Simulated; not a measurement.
# Rb: single points about a listed cell

Aim: see how energy, forces, stress and gap of Rb answer to random distortions, further strains and shifts. Nothing is relaxed unless a step says so.

Method: DFT PBE, scalar-relativistic, plane waves, PAW.

### 1 The starting structure

Symmetry: I4/mmm, No. 139, tetragonal system. Conventional cell: a = 5.909 Å, b = 5.909 Å, c = 5.462 Å, α = 90.00°, β = 90.00°, γ = 90.00°.

Coordinates:

```
Rb
1.0
    -2.95451    2.95451    2.73085
     2.95451   -2.95451    2.73085
     2.95451    2.95451   -2.73085
Rb
1
Direct
  0.00000 0.00000 0.00000
```

The structure comes from the Materials Project (structure only).

### 2 A distortion of lower symmetry

The change: strain xx, yy, zz, yz, xz, xy = -1.1, -3.2, +0.8, +6.0, +0.0, +0.0 %.

File input.yaml:

```yaml
crystal:
  lattice:
    - [-2.9213622384, 3.0248227277, 2.9296349673]
    - [2.9213622384, -2.6971213042, 2.575093544]
    - [2.9213622384, 2.6971213042, -2.575093544]
  atoms:
    - { symbol: Rb, position: [0.0, 0.0, 0.0] }
basis:
  ecutwfc: 420
kpoints:
  mp_grid: { grid: [10, 10, 10] }
hamiltonian:
  xc: pbe
scf:
  occupations: { method: gaussian, width: 0.1 }
output:
  forces: true
  stress: true
  eigenvalues: true
```

Standard output (excerpt; [...] marks lines left out):

```text
Warning: RAYON_NUM_THREADS=1 ignored (pool sized by the plan → 1); use --threads N
[...]
Pseudopotentials: kind: paw
Pseudopotential: Rb, paw, valence charge 9, recommended cutoff 420 eV (normal), Rb.paw
Functional definition: PBE
[...]
Crystal: 1 atoms, lattice volume = 91.677 Å³
Basis set: ecut = 420 eV, 1799 PW (Γ), exchange–correlation on 72×64×64 points (8 copies of the dense FFT grid, shifted against one another)
Bands: 9, of which v1, the nominal top of the filled ones, is band 5 counted from 1 (4 counted from 0)
Symmetry: 4 space group operations
Space group: C2/m (ITA 12), of the structure as read, at distance tolerance 4.5e-5 Å
k-points: 282 of 1000
[...]
SCF iter   1: F=—  HF=-3267.342343 eV  |F-HF|=—  |Δ(HF+E_count)|=         —  Δρ=1.68e-4  dr2=2.82e-5  ethr=1.77e-3  ⟨swp⟩=7.6  Hψ=21576  notcnv=0
[...]
SCF iter   6: F=-3267.343041 eV  HF=-3267.343041 eV  |F-HF|=2.90e-9  |Δ(HF+E_count)|=   2.87e-8  Δρ=2.73e-6  dr2=9.37e-9  ethr=5.55e-10  ⟨swp⟩=4.3  Hψ=12012  notcnv=0
the search or the solves at the SCF's close seem to have found levels that the self-consistency loop had missed (the run counts 1). By its estimate they hold under 1e-12 electrons; where the run keeps them, the occupations were computed again with them
[...]
SCF converged after 6 iterations
Free energy (F): -3267.343041 eV
[...]
E sigma→0 (E₀):  -3267.340445 eV
Entropy (-TS):   -0.005192 eV (-5.192 meV/atom)
Fermi energy:    1.919996 eV
[...]
--- Forces (eV/Å), atoms counted from 1 ---
  atom   1  Rb     0.00000000    -0.00000000     0.00000000
[...]
--- Stress (GPa, compression-positive) ---
        0.031550      -0.000000       0.000000
       -0.000000      -0.024139      -0.183809
        0.000000      -0.183809      -0.014751
  P = ⅓ Tr σ = -0.0024 GPa (-0.024 kbar)
--- Band table (eV; the first three rows and the last of 282) ---
  k-point 0: bands = ["-27.0038", "-11.0510", "-11.0437", "-11.0402", "-0.0481", "5.2515", "5.4746", "5.8181", "6.3842"]
[...]
```

Wall time 9.9 s (1 thread of an x86-64 CPU, shared host); peak memory 0.56 GiB.

### 3 Random moves and strain, cell strained

The change: strain xx, yy, zz, yz, xz, xy = +3.4, +4.2, +2.3, -0.3, +0.2, +0.7 %.

File input.yaml:

```yaml
crystal:
  lattice:
    - [-3.0288917965, 3.0494402681, 2.7777114543]
    - [3.0407982815, -3.0667538266, 2.8093247312]
    - [3.0692504285, 3.1071124587, -2.7964430595]
  atoms:
    - { symbol: Rb, position: [0.0, 0.0, 0.0] }
basis:
  ecutwfc: 420
kpoints:
  mp_grid: { grid: [10, 10, 8] }
hamiltonian:
  xc: pbe
scf:
  occupations: { method: gaussian, width: 0.1 }
output:
  forces: true
  stress: true
  eigenvalues: true
```

Standard output (excerpt; [...] marks lines left out):

```text
Warning: RAYON_NUM_THREADS=1 ignored (pool sized by the plan → 1); use --threads N
[...]
[... 3 set-up lines as earlier in the session ...]
[...]
Crystal: 1 atoms, lattice volume = 105.077 Å³
Basis set: ecut = 420 eV, 2073 PW (Γ), exchange–correlation on 72×72×72 points (8 copies of the dense FFT grid, shifted against one another)
Bands: 9, of which v1, the nominal top of the filled ones, is band 5 counted from 1 (4 counted from 0)
Symmetry: 2 space group operations
Space group: P-1 (ITA 2), of the structure as read, at distance tolerance 4.7e-5 Å
k-points: 404 of 800
[...]
SCF iter   1: F=—  HF=-3267.334593 eV  |F-HF|=—  |Δ(HF+E_count)|=         —  Δρ=2.23e-4  dr2=6.30e-5  ethr=1.77e-3  ⟨swp⟩=8.1  Hψ=31258  notcnv=0
[...]
SCF iter   6: F=-3267.335488 eV  HF=-3267.335488 eV  |F-HF|=3.95e-9  |Δ(HF+E_count)|=   3.69e-8  Δρ=1.39e-6  dr2=6.85e-9  ethr=4.90e-10  ⟨swp⟩=4.4  Hψ=17084  notcnv=0
[...]
SCF converged after 6 iterations
Free energy (F): -3267.335488 eV
[...]
E sigma→0 (E₀):  -3267.333305 eV
Entropy (-TS):   -0.004365 eV (-4.365 meV/atom)
Fermi energy:    1.390540 eV
[...]
--- Forces (eV/Å), atoms counted from 1 ---
  atom   1  Rb     0.00000000     0.00000000     0.00000000
[...]
--- Stress (GPa, compression-positive) ---
       -0.306951      -0.023153      -0.021386
       -0.023153      -0.311039      -0.006398
       -0.021386      -0.006398      -0.278773
  P = ⅓ Tr σ = -0.2989 GPa (-2.989 kbar)
--- Band table (eV; the first three rows and the last of 404) ---
  k-point 0: bands = ["-27.6025", "-11.6556", "-11.6544", "-11.6540", "-0.4007", "4.6457", "5.0673", "5.1297", "5.4629"]
[...]
```

Wall time 12 s (1 thread of an x86-64 CPU, shared host); peak memory 0.68 GiB.

### 4 A distortion of lower symmetry

What differs from the listed cell: strain xx, yy, zz, yz, xz, xy = -0.2, -0.2, -0.4, +0.0, +0.0, -1.0 %.

File input.yaml:

```yaml
crystal:
  lattice:
    - [-2.9794479416, 2.9794479416, 2.7200856654]
    - [2.9794479416, -2.9794479416, 2.7200856654]
    - [2.9203577044, 2.9203577044, -2.7200856654]
  atoms:
    - { symbol: Rb, position: [0.0, 0.0, 0.0] }
basis:
  ecutwfc: 420
kpoints:
  mp_grid: { grid: [10, 10, 10] }
hamiltonian:
  xc: pbe
scf:
  occupations: { method: gaussian, width: 0.1 }
output:
  forces: true
  stress: true
  eigenvalues: true
```

Standard output (excerpt; [...] marks lines left out):

```text
Warning: RAYON_NUM_THREADS=1 ignored (pool sized by the plan → 1); use --threads N
[...]
[... 3 set-up lines as earlier in the session ...]
[...]
Crystal: 1 atoms, lattice volume = 94.670 Å³
Basis set: ecut = 420 eV, 1859 PW (Γ), exchange–correlation on 72×72×72 points (8 copies of the dense FFT grid, shifted against one another)
Bands: 9, of which v1, the nominal top of the filled ones, is band 5 counted from 1 (4 counted from 0)
Symmetry: 8 space group operations
Space group: Fmmm (ITA 69), of the structure as read, at distance tolerance 4.6e-5 Å
k-points: 171 of 1000
[...]
SCF iter   1: F=—  HF=-3267.347522 eV  |F-HF|=—  |Δ(HF+E_count)|=         —  Δρ=1.66e-4  dr2=2.83e-5  ethr=1.77e-3  ⟨swp⟩=7.7  Hψ=13042  notcnv=0
[...]
SCF iter   6: F=-3267.348226 eV  HF=-3267.348226 eV  |F-HF|=4.70e-9  |Δ(HF+E_count)|=   4.65e-8  Δρ=1.51e-6  dr2=3.89e-9  ethr=4.42e-10  ⟨swp⟩=4.4  Hψ=7485  notcnv=0
[...]
SCF converged after 6 iterations
Free energy (F): -3267.348226 eV
[...]
E sigma→0 (E₀):  -3267.345572 eV
Entropy (-TS):   -0.005307 eV (-5.307 meV/atom)
Fermi energy:    1.771120 eV
[...]
--- Forces (eV/Å), atoms counted from 1 ---
  atom   1  Rb     0.00000000     0.00000000     0.00000000
[...]
--- Stress (GPa, compression-positive) ---
       -0.100892       0.031586      -0.000000
        0.031586      -0.100892       0.000000
       -0.000000       0.000000      -0.078120
  P = ⅓ Tr σ = -0.0933 GPa (-0.933 kbar)
--- Band table (eV; the first three rows and the last of 171) ---
  k-point 0: bands = ["-27.1430", "-11.1900", "-11.1884", "-11.1877", "-0.1385", "5.1561", "5.5363", "5.6251", "6.0496"]
[...]
```

Run time: 4.4 s. Hardware: 1 thread of an x86-64 CPU, shared host; peak memory 0.49 GiB.

### 5 Random moves and strain, cell strained

The change: strain xx, yy, zz, yz, xz, xy = -5.1, -2.4, +0.7, +0.9, -1.1, -0.2 %.

File input.yaml:

```yaml
crystal:
  lattice:
    - [-2.8378488243, 2.9131345171, 2.8090952511]
    - [2.7803918413, -2.8622861795, 2.6919193107]
    - [2.8266807694, 2.8511181247, -2.7540822403]
  atoms:
    - { symbol: Rb, position: [0.0, 0.0, 0.0] }
basis:
  ecutwfc: 420
kpoints:
  mp_grid: { grid: [10, 10, 10] }
hamiltonian:
  xc: pbe
scf:
  occupations: { method: gaussian, width: 0.1 }
output:
  forces: true
  stress: true
  eigenvalues: true
```

Standard output (excerpt; [...] marks lines left out):

```text
Warning: RAYON_NUM_THREADS=1 ignored (pool sized by the plan → 1); use --threads N
[...]
[... 3 set-up lines as earlier in the session ...]
[...]
Crystal: 1 atoms, lattice volume = 88.880 Å³
Basis set: ecut = 420 eV, 1731 PW (Γ), exchange–correlation on 72×72×72 points (8 copies of the dense FFT grid, shifted against one another)
Bands: 9, of which v1, the nominal top of the filled ones, is band 5 counted from 1 (4 counted from 0)
[... 1 set-up line as earlier in the session ...]
Space group: P-1 (ITA 2), of the structure as read, at distance tolerance 4.5e-5 Å
k-points: 504 of 1000
[...]
SCF iter   1: F=—  HF=-3267.347813 eV  |F-HF|=—  |Δ(HF+E_count)|=         —  Δρ=1.39e-4  dr2=1.36e-5  ethr=1.77e-3  ⟨swp⟩=7.4  Hψ=38584  notcnv=0
[...]
SCF iter   6: F=-3267.348499 eV  HF=-3267.348499 eV  |F-HF|=8.26e-10  |Δ(HF+E_count)|=   1.49e-8  Δρ=7.80e-7  dr2=6.70e-10  ethr=1.99e-10  ⟨swp⟩=4.0  Hψ=19365  notcnv=0
[...]
SCF converged after 6 iterations
Free energy (F): -3267.348499 eV
[...]
E sigma→0 (E₀):  -3267.345622 eV
Entropy (-TS):   -0.005755 eV (-5.755 meV/atom)
Fermi energy:    2.044904 eV
[...]
--- Forces (eV/Å), atoms counted from 1 ---
  atom   1  Rb     0.00000000     0.00000000     0.00000000
[...]
--- Stress (GPa, compression-positive) ---
        0.071329       0.006548       0.035707
        0.006548       0.096962      -0.034120
        0.035707      -0.034120       0.066633
  P = ⅓ Tr σ = 0.0783 GPa (0.783 kbar)
--- Band table (eV; the first three rows and the last of 504) ---
  k-point 0: bands = ["-26.8477", "-10.8892", "-10.8875", "-10.8863", "0.0392", "5.6089", "5.7438", "5.8732", "6.5529"]
[...]
```

Run time: 12 s. Hardware: 1 thread of an x86-64 CPU, shared host; peak memory 0.72 GiB.

### 6 A distortion that keeps the symmetry

What differs from the listed cell: strain xx, yy, zz, yz, xz, xy = +0.9, +0.9, -2.1, +0.0, +0.0, +0.0 %.

File input.yaml:

```yaml
crystal:
  lattice:
    - [-2.9798615733, 2.9798615733, 2.6723504914]
    - [2.9798615733, -2.9798615733, 2.6723504914]
    - [2.9798615733, 2.9798615733, -2.6723504914]
  atoms:
    - { symbol: Rb, position: [0.0, 0.0, 0.0] }
basis:
  ecutwfc: 420
kpoints:
  mp_grid: { grid: [10, 10, 10] }
hamiltonian:
  xc: pbe
scf:
  occupations: { method: gaussian, width: 0.1 }
output:
  forces: true
  stress: true
  eigenvalues: true
  populations: true
```

Standard output (excerpt; [...] marks lines left out):

```text
Warning: RAYON_NUM_THREADS=1 ignored (pool sized by the plan → 1); use --threads N
[...]
[... 3 set-up lines as earlier in the session ...]
[...]
Crystal: 1 atoms, lattice volume = 94.917 Å³
Basis set: ecut = 420 eV, 1853 PW (Γ), exchange–correlation on 72×72×72 points (8 copies of the dense FFT grid, shifted against one another)
Bands: 9, of which v1, the nominal top of the filled ones, is band 5 counted from 1 (4 counted from 0)
Symmetry: 16 space group operations
Space group: I4/mmm (ITA 139), of the structure as read, at distance tolerance 4.6e-5 Å
k-points: 102 of 1000
[...]
SCF iter   1: F=—  HF=-3267.346954 eV  |F-HF|=—  |Δ(HF+E_count)|=         —  Δρ=2.18e-4  dr2=8.50e-5  ethr=1.77e-3  ⟨swp⟩=7.8  Hψ=7748  notcnv=0
[...]
SCF iter   6: F=-3267.347754 eV  HF=-3267.347754 eV  |F-HF|=1.61e-8  |Δ(HF+E_count)|=   1.44e-7  Δρ=4.43e-6  dr2=3.03e-8  ethr=1.11e-9  ⟨swp⟩=7.2  Hψ=5002  notcnv=0
[...]
SCF converged after 6 iterations
Free energy (F): -3267.347754 eV
[...]
E sigma→0 (E₀):  -3267.345061 eV
Entropy (-TS):   -0.005385 eV (-5.385 meV/atom)
Fermi energy:    1.752603 eV
[...]
--- Forces (eV/Å), atoms counted from 1 ---
  atom   1  Rb     0.00000000    -0.00000000    -0.00000000
[...]
--- Stress (GPa, compression-positive) ---
       -0.121344       0.000000      -0.000000
        0.000000      -0.121344      -0.000000
       -0.000000      -0.000000      -0.049602
  P = ⅓ Tr σ = -0.0974 GPa (-0.974 kbar)
--- Band table (eV; the first three rows and the last of 102) ---
  k-point 0: bands = ["-27.1549", "-11.2011", "-11.2011", "-11.2003", "-0.1454", "5.0654", "5.6340", "5.6340", "5.9279"]
[...]
--- Löwdin populations: 1 site ---
  site symbol       q [e]
     0     Rb      8.9718
  spilling = 0.003128 (of n_electrons = 9.000000)
```

It took 3.8 s on 1 thread of an x86-64 CPU, shared host; peak memory 0.43 GiB.

By site:

```csv
atom,Löwdin electrons
Rb1,8.97
```

### 7 A distortion that keeps the symmetry

The change: strain xx, yy, zz, yz, xz, xy = +0.2, +0.2, -8.8, +0.0, +0.0, +0.0 %.

File input.yaml:

```yaml
crystal:
  lattice:
    - [-2.9590027195, 2.9590027195, 2.4892200126]
    - [2.9590027195, -2.9590027195, 2.4892200126]
    - [2.9590027195, 2.9590027195, -2.4892200126]
  atoms:
    - { symbol: Rb, position: [0.0, 0.0, 0.0] }
basis:
  ecutwfc: 420
kpoints:
  mp_grid: { grid: [10, 10, 10] }
hamiltonian:
  xc: pbe
scf:
  occupations: { method: gaussian, width: 0.1 }
output:
  forces: true
  stress: true
  eigenvalues: true
```

Standard output (excerpt; [...] marks lines left out):

```text
Warning: RAYON_NUM_THREADS=1 ignored (pool sized by the plan → 1); use --threads N
[...]
[... 3 set-up lines as earlier in the session ...]
[...]
Crystal: 1 atoms, lattice volume = 87.179 Å³
Basis set: ecut = 420 eV, 1689 PW (Γ), exchange–correlation on 72×72×72 points (8 copies of the dense FFT grid, shifted against one another)
Bands: 9, of which v1, the nominal top of the filled ones, is band 5 counted from 1 (4 counted from 0)
[... 1 set-up line as earlier in the session ...]
Space group: I4/mmm (ITA 139), of the structure as read, at distance tolerance 4.4e-5 Å
k-points: 102 of 1000
[...]
SCF iter   1: F=—  HF=-3267.342521 eV  |F-HF|=—  |Δ(HF+E_count)|=         —  Δρ=2.93e-4  dr2=2.00e-4  ethr=1.77e-3  ⟨swp⟩=7.2  Hψ=7705  notcnv=0
[...]
SCF iter   6: F=-3267.343084 eV  HF=-3267.343084 eV  |F-HF|=7.71e-9  |Δ(HF+E_count)|=   1.09e-7  Δρ=2.68e-6  dr2=1.18e-8  ethr=1.11e-9  ⟨swp⟩=6.5  Hψ=4838  notcnv=0
[...]
SCF converged after 6 iterations
Free energy (F): -3267.343084 eV
[...]
E sigma→0 (E₀):  -3267.340455 eV
Entropy (-TS):   -0.005258 eV (-5.258 meV/atom)
Fermi energy:    2.102208 eV
[...]
--- Forces (eV/Å), atoms counted from 1 ---
  atom   1  Rb     0.00000000     0.00000000    -0.00000000
[...]
--- Stress (GPa, compression-positive) ---
        0.073303      -0.000000       0.000000
       -0.000000       0.073303       0.000000
        0.000000       0.000000       0.319738
  P = ⅓ Tr σ = 0.1554 GPa (1.554 kbar)
--- Band table (eV; the first three rows and the last of 102) ---
  k-point 0: bands = ["-26.7585", "-10.7973", "-10.7973", "-10.7933", "0.0978", "5.2767", "6.1531", "6.2694", "6.2694"]
[...]
```

Run time: 2.7 s. Hardware: 1 thread of an x86-64 CPU, shared host; peak memory 0.44 GiB.

### 8 Random moves and strain, cell strained

Against the listed cell: strain xx, yy, zz, yz, xz, xy = +0.0, +3.8, -1.4, +0.1, +0.2, -1.0 %.

File input.yaml:

```yaml
crystal:
  lattice:
    - [-2.9774689332, 3.0997017273, 2.6894242582]
    - [2.9904677563, -3.0918915101, 2.6950378307]
    - [2.9195014105, 3.0339239874, -2.6809743542]
  atoms:
    - { symbol: Rb, position: [0.0, 0.0, 0.0] }
basis:
  ecutwfc: 420
kpoints:
  mp_grid: { grid: [10, 10, 10] }
hamiltonian:
  xc: pbe
scf:
  occupations: { method: gaussian, width: 0.1 }
output:
  forces: true
  stress: true
  eigenvalues: true
```

Standard output (excerpt; [...] marks lines left out):

```text
Warning: RAYON_NUM_THREADS=1 ignored (pool sized by the plan → 1); use --threads N
[...]
[... 3 set-up lines as earlier in the session ...]
[...]
Crystal: 1 atoms, lattice volume = 97.582 Å³
Basis set: ecut = 420 eV, 1921 PW (Γ), exchange–correlation on 72×72×72 points (8 copies of the dense FFT grid, shifted against one another)
Bands: 9, of which v1, the nominal top of the filled ones, is band 5 counted from 1 (4 counted from 0)
[... 1 set-up line as earlier in the session ...]
Space group: P-1 (ITA 2), of the structure as read, at distance tolerance 4.6e-5 Å
k-points: 504 of 1000
[...]
SCF iter   1: F=—  HF=-3267.344636 eV  |F-HF|=—  |Δ(HF+E_count)|=         —  Δρ=2.11e-4  dr2=6.47e-5  ethr=1.77e-3  ⟨swp⟩=8.0  Hψ=38678  notcnv=0
[...]
SCF iter   6: F=-3267.345460 eV  HF=-3267.345460 eV  |F-HF|=1.01e-8  |Δ(HF+E_count)|=   8.28e-8  Δρ=2.63e-6  dr2=1.27e-8  ethr=9.60e-10  ⟨swp⟩=4.5  Hψ=21586  notcnv=0
[...]
SCF converged after 6 iterations
Free energy (F): -3267.345460 eV
[...]
E sigma→0 (E₀):  -3267.342871 eV
Entropy (-TS):   -0.005179 eV (-5.179 meV/atom)
Fermi energy:    1.646786 eV
[...]
--- Forces (eV/Å), atoms counted from 1 ---
  atom   1  Rb     0.00000000     0.00000000     0.00000000
[...]
--- Stress (GPa, compression-positive) ---
       -0.193710       0.029594      -0.005720
        0.029594      -0.173721      -0.004303
       -0.005720      -0.004303      -0.111575
  P = ⅓ Tr σ = -0.1597 GPa (-1.597 kbar)
--- Band table (eV; the first three rows and the last of 504) ---
  k-point 0: bands = ["-27.2802", "-11.3296", "-11.3276", "-11.3272", "-0.2185", "4.9265", "5.4156", "5.5894", "5.7689"]
[...]
```

Wall time 13 s (1 thread of an x86-64 CPU, shared host); peak memory 0.75 GiB.

### 9 A distortion of lower symmetry

The change: strain xx, yy, zz, yz, xz, xy = -1.6, +1.2, +5.8, -1.2, +0.0, +0.0 %.

File input.yaml:

```yaml
crystal:
  lattice:
    - [-2.9071510364, 2.955087806, 2.8521725179]
    - [2.9071510364, -3.0225396824, 2.9251489608]
    - [2.9071510364, 3.0225396824, -2.9251489608]
  atoms:
    - { symbol: Rb, position: [0.0, 0.0, 0.0] }
basis:
  ecutwfc: 420
kpoints:
  mp_grid: { grid: [10, 10, 10] }
hamiltonian:
  xc: pbe
scf:
  occupations: { method: gaussian, width: 0.1 }
output:
  forces: true
  stress: true
  eigenvalues: true
```

Standard output (excerpt; [...] marks lines left out):

```text
Warning: RAYON_NUM_THREADS=1 ignored (pool sized by the plan → 1); use --threads N
[...]
[... 3 set-up lines as earlier in the session ...]
[...]
Crystal: 1 atoms, lattice volume = 100.383 Å³
Basis set: ecut = 420 eV, 1971 PW (Γ), exchange–correlation on 72×72×72 points (8 copies of the dense FFT grid, shifted against one another)
Bands: 9, of which v1, the nominal top of the filled ones, is band 5 counted from 1 (4 counted from 0)
[... 1 set-up line as earlier in the session ...]
Space group: C2/m (ITA 12), of the structure as read, at distance tolerance 4.6e-5 Å
k-points: 282 of 1000
[...]
SCF iter   1: F=—  HF=-3267.341597 eV  |F-HF|=—  |Δ(HF+E_count)|=         —  Δρ=1.86e-4  dr2=3.90e-5  ethr=1.77e-3  ⟨swp⟩=8.0  Hψ=21724  notcnv=0
[...]
SCF iter   6: F=-3267.342352 eV  HF=-3267.342352 eV  |F-HF|=5.63e-9  |Δ(HF+E_count)|=   5.46e-8  Δρ=1.42e-6  dr2=4.96e-9  ethr=6.30e-10  ⟨swp⟩=4.5  Hψ=12548  notcnv=0
[...]
SCF converged after 6 iterations
Free energy (F): -3267.342352 eV
[...]
E sigma→0 (E₀):  -3267.339361 eV
Entropy (-TS):   -0.005982 eV (-5.982 meV/atom)
Fermi energy:    1.554655 eV
[...]
--- Forces (eV/Å), atoms counted from 1 ---
  atom   1  Rb     0.00000000     0.00000000     0.00000000
[...]
--- Stress (GPa, compression-positive) ---
       -0.226397      -0.000000       0.000000
       -0.000000      -0.207092       0.033525
        0.000000       0.033525      -0.228531
  P = ⅓ Tr σ = -0.2207 GPa (-2.207 kbar)
--- Band table (eV; the first three rows and the last of 282) ---
  k-point 0: bands = ["-27.4054", "-11.4559", "-11.4551", "-11.4544", "-0.2904", "5.0631", "5.0975", "5.2500", "5.9129"]
[...]
```

Run time: 7.8 s. Hardware: 1 thread of an x86-64 CPU, shared host; peak memory 0.59 GiB.

### 10 All points side by side

| step | case | energy (meV/atom) | pressure (GPa) | largest force (eV/Å) | gap on the mesh (eV) |
| --- | --- | --- | --- | --- | --- |
| 2 | a distortion of lower symmetry | +0.0 | 0.0 | 0.00 | 0.00 |
| 3 | random moves and strain, cell strained | +7.1* | -0.3 | 0.00 | 0.00 |
| 4 | a distortion of lower symmetry | -5.1 | -0.1 | 0.00 | 0.00 |
| 5 | random moves and strain, cell strained | -5.2 | 0.1 | 0.00 | 0.00 |
| 6 | a distortion that keeps the symmetry | -4.6 | -0.1 | 0.00 | 0.00 |
| 7 | a distortion that keeps the symmetry | -0.0 | 0.2 | 0.00 | 0.00 |
| 8 | random moves and strain, cell strained | -2.4 | -0.2 | 0.00 | 0.00 |
| 9 | a distortion of lower symmetry | +1.1 | -0.2 | 0.00 | 0.00 |

Energies are counted from step 2, with the smearing taken to zero; a star marks another k mesh, which can shift energies by itself, so starred rows don't rank against the others. A gap of 0.00 means none on the mesh at this level.

What this shows: With one atom in the cell, moving it shifts the whole crystal, so no force arises from that. The distorted cells of the listed formula and level show no gap on the mesh.
